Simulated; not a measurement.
# Na2Te: single points about a listed cell

A set of self-consistent runs on Na2Te under random distortions, further strains and shifts, distortions that keep the symmetry, to map its energy surface near the listed cell.

The COD entry's cell or inner coordinates are ideal or old and differ from later refinements, so a difference from it is no clean test against experiment.

Computed with an electronic-structure code (DFT PBE, scalar-relativistic, plane waves, PAW, unless a step's input says otherwise).

1 further run of the same task is left out (set aside as unsound or not needed).

## Step 1: Starting point

The structure is cubic, space group Fm-3m (No. 225). Conventional cell: a = 7.314 Å, b = 7.314 Å, c = 7.314 Å, α = 90.00°, β = 90.00°, γ = 90.00°. Na (site symmetry -43m) is surrounded by 4 Te at 3.17 Å. Te (site symmetry m-3m) has 8 Na at 3.17 Å as nearest neighbours.

Structure file:

```cif
data_structure
_symmetry_space_group_name_H-M 'P 1'
_symmetry_Int_Tables_number 1
_cell_length_a 5.1718
_cell_length_b 5.1718
_cell_length_c 5.1718
_cell_angle_alpha 60.000
_cell_angle_beta 60.000
_cell_angle_gamma 60.000
_cell_volume 97.81
loop_
_atom_site_label
_atom_site_type_symbol
_atom_site_fract_x
_atom_site_fract_y
_atom_site_fract_z
_atom_site_occupancy
Na1 Na 0.25000 0.25000 0.25000 1
Na2 Na 0.75000 0.75000 0.75000 1
Te1 Te 0.00000 0.00000 0.00000 1
```

The structure comes from the Crystallography Open Database.

## Step 2: A change within the space group

The change: strain xx, yy, zz, yz, xz, xy = -2.3, -2.3, -2.3, +0.0, +0.0, +0.0 %.

input.yaml

```yaml
crystal:
  lattice:
    - [0.0, 3.57237702, 3.57237702]
    - [3.57237702, 0.0, 3.57237702]
    - [3.57237702, 3.57237702, 0.0]
  atoms:
    - { symbol: Na, position: [0.25, 0.25, 0.25] }
    - { symbol: Na, position: [0.75, 0.75, 0.75] }
    - { symbol: Te, position: [0.0, 0.0, 0.0] }
basis:
  ecutwfc: 420
kpoints:
  mp_grid: { grid: [6, 6, 6] }
hamiltonian:
  xc: pbe
scf:
  occupations: { method: gaussian, width: 0.02 }
output:
  forces: true
  stress: true
  eigenvalues: true
```

What it wrote, cut to the lines that bear on the results:

```text
Warning: RAYON_NUM_THREADS=1 ignored (pool sized by the plan → 1); use --threads N
[...]
Pseudopotentials: kind: paw
Pseudopotential: Na, paw, valence charge 9, recommended cutoff 420 eV (normal), Na.paw
Pseudopotential: Te, paw, valence charge 16, recommended cutoff 420 eV (normal), Te.paw
Functional definition: PBE
[...]
Crystal: 3 atoms, lattice volume = 91.180 Å³
Basis set: ecut = 420 eV, 1807 PW (Γ), exchange–correlation on 72×72×72 points (8 copies of the dense FFT grid, shifted against one another)
Bands: 21, of which v1, the nominal top of the filled ones, is band 17 counted from 1 (16 counted from 0)
Symmetry: 48 space group operations
Space group: Fm-3m (ITA 225), of the structure as read, at distance tolerance 4.5e-5 Å
k-points: 16 of 216
[...]
SCF iter   1: F=—  HF=-9955.573734 eV  |F-HF|=—  |Δ(HF+E_count)|=         —  Δρ=9.01e-4  dr2=1.79e-3  ethr=1.77e-3  ⟨swp⟩=6.2  Hψ=1583  notcnv=0
[...]
SCF iter   6: F=-9955.571803 eV  HF=-9955.571803 eV  |F-HF|=2.05e-9  |Δ(HF+E_count)|=   3.78e-8  Δρ=8.28e-7  dr2=8.85e-10  ethr=9.97e-11  ⟨swp⟩=2.7  Hψ=1137  notcnv=0
[...]
SCF converged after 6 iterations
Free energy (F): -9955.571803 eV
[...]
E sigma→0 (E₀):  -9955.571803 eV
Fermi energy:    4.365861 eV
[...]
--- Forces (eV/Å), atoms counted from 1 ---
  atom   1  Na     0.00000000     0.00000000     0.00000000
  atom   2  Na     0.00000000    -0.00000000    -0.00000000
  atom   3  Te    -0.00000000     0.00000000    -0.00000000
[...]
--- Stress (GPa, compression-positive) ---
        1.750518       0.000000      -0.000000
        0.000000       1.750518      -0.000000
        0.000000      -0.000000       1.750518
  P = ⅓ Tr σ = 1.7505 GPa (17.505 kbar)
--- Band table (eV; the first three rows and the last of 16) ---
  k-point 0: bands = ["-47.7165", "-47.7129", "-31.3481", "-31.3481", "-31.3481", "-31.3407", "-31.3407", "-19.6497", "-19.6497", "-19.6497", "-19.6263", "-19.6263", "-19.6263", "-6.0266", "3.2460", "3.2460", "3.2460", "5.4855", "9.1122", "9.1122", "9.1122"]
[...]
```

Run time: 0.55 s. Hardware: 1 thread of an x86-64 CPU, shared host; peak memory 0.4 GiB.

## Step 3: A random distortion, cell strained

Against the listed cell: strain xx, yy, zz, yz, xz, xy = +2.4, -2.5, -1.6, -1.3, +1.7, -2.7 %; atoms moved by 0.06 Å root mean square, at most 0.07 Å.

input.yaml

```yaml
crystal:
  lattice:
    - [-0.03719169, 3.51616893, 3.54871623]
    - [3.80770497, -0.14788908, 3.65941362]
    - [3.64500504, 3.46416639, 0.01481085]
  atoms:
    - { symbol: Na, position: [0.2384071643, 0.259279464, 0.252962811] }
    - { symbol: Na, position: [0.7519209735, 0.7427823352, 0.7614670495] }
    - { symbol: Te, position: [0.0096718622, -0.0020617993, -0.0144298605] }
basis:
  ecutwfc: 420
kpoints:
  mp_grid: { grid: [6, 6, 6] }
hamiltonian:
  xc: pbe
scf:
  occupations: { method: gaussian, width: 0.02 }
output:
  forces: true
  stress: true
  eigenvalues: true
  populations: true
```

What it wrote, cut to the lines that bear on the results:

```text
Warning: RAYON_NUM_THREADS=1 ignored (pool sized by the plan → 1); use --threads N
[...]
[... 4 set-up lines as earlier in the session ...]
[...]
Crystal: 3 atoms, lattice volume = 95.896 Å³
Basis set: ecut = 420 eV, 1881 PW (Γ), exchange–correlation on 72×72×72 points (8 copies of the dense FFT grid, shifted against one another)
Bands: 21, of which v1, the nominal top of the filled ones, is band 17 counted from 1 (16 counted from 0)
Symmetry: 1 space group operations
Space group: P1 (ITA 1), of the structure as read, at distance tolerance 4.6e-5 Å
k-points: 112 of 216 (time reversal used)
[...]
SCF iter   1: F=—  HF=-9955.562636 eV  |F-HF|=—  |Δ(HF+E_count)|=         —  Δρ=7.54e-4  dr2=1.26e-3  ethr=1.77e-3  ⟨swp⟩=6.2  Hψ=11289  notcnv=0
[...]
SCF iter   6: F=-9955.560992 eV  HF=-9955.560992 eV  |F-HF|=3.37e-9  |Δ(HF+E_count)|=   2.21e-8  Δρ=1.25e-6  dr2=1.81e-9  ethr=1.60e-10  ⟨swp⟩=2.9  Hψ=8997  notcnv=0
[...]
SCF converged after 6 iterations
Free energy (F): -9955.560992 eV
[...]
E sigma→0 (E₀):  -9955.560992 eV
Fermi energy:    3.962030 eV
[...]
--- Forces (eV/Å), atoms counted from 1 ---
  atom   1  Na    -0.12437145    -0.01824207     0.12406781
  atom   2  Na    -0.11725904    -0.08387260    -0.02424216
  atom   3  Te     0.24166754     0.10211837    -0.09982654
[...]
--- Stress (GPa, compression-positive) ---
       -0.010925       0.881263      -0.372464
        0.881263       1.094606       0.297688
       -0.372464       0.297688       0.899827
  P = ⅓ Tr σ = 0.6612 GPa (6.612 kbar)
--- Band table (eV; the first three rows and the last of 112) ---
[... band rows left out ...]
[...]
--- Löwdin populations: 3 sites ---
  site symbol       q [e]
     0     Na      8.4194
     1     Na      8.4194
     2     Te     17.0872
  spilling = 0.002175 (of n_electrons = 34.000000)
```

It took 5.3 s on 1 thread of an x86-64 CPU, shared host; peak memory 0.56 GiB.

Per atom:

| atom | Löwdin electrons |
| --- | --- |
| Na1 | 8.42 |
| Na2 | 8.42 |
| Te3 | 17.09 |

## Step 4: A change within the space group

What differs from the listed cell: strain xx, yy, zz, yz, xz, xy = +4.6, +4.6, +4.6, +0.0, +0.0, +0.0 %.

input.yaml

```yaml
crystal:
  lattice:
    - [0.0, 3.82617282, 3.82617282]
    - [3.82617282, 0.0, 3.82617282]
    - [3.82617282, 3.82617282, 0.0]
  atoms:
    - { symbol: Na, position: [0.25, 0.25, 0.25] }
    - { symbol: Na, position: [0.75, 0.75, 0.75] }
    - { symbol: Te, position: [0.0, 0.0, 0.0] }
basis:
  ecutwfc: 420
kpoints:
  mp_grid: { grid: [6, 6, 6] }
hamiltonian:
  xc: pbe
scf:
  occupations: { method: gaussian, width: 0.02 }
output:
  forces: true
  stress: true
  eigenvalues: true
```

What it wrote, cut to the lines that bear on the results:

```text
Warning: RAYON_NUM_THREADS=1 ignored (pool sized by the plan → 1); use --threads N
[...]
[... 4 set-up lines as earlier in the session ...]
[...]
Crystal: 3 atoms, lattice volume = 112.027 Å³
Basis set: ecut = 420 eV, 2133 PW (Γ), exchange–correlation on 80×80×80 points (8 copies of the dense FFT grid, shifted against one another)
Bands: 21, of which v1, the nominal top of the filled ones, is band 17 counted from 1 (16 counted from 0)
[... 1 set-up line as earlier in the session ...]
Space group: Fm-3m (ITA 225), of the structure as read, at distance tolerance 4.8e-5 Å
k-points: 16 of 216
[...]
SCF iter   1: F=—  HF=-9955.522499 eV  |F-HF|=—  |Δ(HF+E_count)|=         —  Δρ=5.21e-4  dr2=2.45e-4  ethr=1.77e-3  ⟨swp⟩=6.3  Hψ=1591  notcnv=0
[...]
SCF iter   7: F=-9955.521192 eV  HF=-9955.521192 eV  |F-HF|=5.60e-9  |Δ(HF+E_count)|=   8.12e-8  Δρ=1.51e-6  dr2=5.74e-9  ethr=2.94e-10  ⟨swp⟩=5.2  Hψ=1261  notcnv=0
[...]
SCF converged after 7 iterations
Free energy (F): -9955.521192 eV
[...]
E sigma→0 (E₀):  -9955.521192 eV
Fermi energy:    2.742446 eV
[...]
--- Forces (eV/Å), atoms counted from 1 ---
  atom   1  Na    -0.00000000     0.00000000    -0.00000000
  atom   2  Na    -0.00000000     0.00000000     0.00000000
  atom   3  Te    -0.00000000     0.00000000    -0.00000000
[...]
--- Stress (GPa, compression-positive) ---
       -1.869304       0.000000      -0.000000
        0.000000      -1.869304      -0.000000
       -0.000000      -0.000000      -1.869304
  P = ⅓ Tr σ = -1.8693 GPa (-18.693 kbar)
--- Band table (eV; the first three rows and the last of 16) ---
  k-point 0: bands = ["-49.4636", "-49.4623", "-32.7236", "-32.7236", "-32.7236", "-32.7197", "-32.7197", "-21.3840", "-21.3840", "-21.3840", "-21.3729", "-21.3729", "-21.3729", "-7.0839", "1.8812", "1.8812", "1.8812", "3.6035", "7.3117", "7.3117", "7.3117"]
[...]
```

Run time: 0.65 s. Hardware: 1 thread of an x86-64 CPU, shared host; peak memory 0.42 GiB.

## Step 5: A change within a subgroup

What differs from the listed cell: strain xx, yy, zz, yz, xz, xy = +2.5, +2.5, -3.5, +0.0, +0.0, +0.0 %.

Edit input.yaml of step 4 so:

```diff
@@ -2,5 +2,5 @@
   lattice:
-    - [0.0, 3.82617282, 3.82617282]
-    - [3.82617282, 0.0, 3.82617282]
-    - [3.82617282, 3.82617282, 0.0]
+    - [0.0, 3.74919297, 3.52977297]
+    - [3.74919297, 0.0, 3.52977297]
+    - [3.74919297, 3.74919297, 0.0]
   atoms:
```

What it wrote, cut to the lines that bear on the results:

```text
Warning: RAYON_NUM_THREADS=1 ignored (pool sized by the plan → 1); use --threads N
[...]
[... 4 set-up lines as earlier in the session ...]
[...]
Crystal: 3 atoms, lattice volume = 99.232 Å³
Basis set: ecut = 420 eV, 1955 PW (Γ), exchange–correlation on 72×72×72 points (8 copies of the dense FFT grid, shifted against one another)
Bands: 21, of which v1, the nominal top of the filled ones, is band 17 counted from 1 (16 counted from 0)
Symmetry: 16 space group operations
Space group: I4/mmm (ITA 139), of the structure as read, at distance tolerance 4.6e-5 Å
k-points: 30 of 216
[...]
SCF iter   1: F=—  HF=-9955.595059 eV  |F-HF|=—  |Δ(HF+E_count)|=         —  Δρ=6.80e-4  dr2=9.44e-4  ethr=1.77e-3  ⟨swp⟩=6.4  Hψ=3022  notcnv=0
[...]
SCF iter   6: F=-9955.593619 eV  HF=-9955.593619 eV  |F-HF|=4.92e-9  |Δ(HF+E_count)|=   2.22e-7  Δρ=2.37e-6  dr2=6.86e-9  ethr=2.94e-10  ⟨swp⟩=5.8  Hψ=2491  notcnv=0
[...]
SCF converged after 6 iterations
Free energy (F): -9955.593619 eV
[...]
E sigma→0 (E₀):  -9955.593619 eV
Fermi energy:    3.681401 eV
[...]
--- Forces (eV/Å), atoms counted from 1 ---
  atom   1  Na     0.00000000     0.00000000    -0.00000000
  atom   2  Na    -0.00000000     0.00000000     0.00000000
  atom   3  Te     0.00000000     0.00000000     0.00000000
[...]
--- Stress (GPa, compression-positive) ---
       -0.565176       0.000000      -0.000000
        0.000000      -0.565176      -0.000000
       -0.000000      -0.000000       0.659843
  P = ⅓ Tr σ = -0.1568 GPa (-1.568 kbar)
--- Band table (eV; the first three rows and the last of 30) ---
  k-point 0: bands = ["-48.4747", "-48.4721", "-31.9559", "-31.9499", "-31.9482", "-31.9482", "-31.9404", "-20.4182", "-20.3940", "-20.3940", "-20.3889", "-20.3817", "-20.3817", "-6.4836", "2.6134", "2.6134", "2.7178", "4.6450", "8.2963", "8.3593", "8.3593"]
[...]
```

It took 0.85 s on 1 thread of an x86-64 CPU, shared host; peak memory 0.43 GiB.

[end of part 1 of 2]
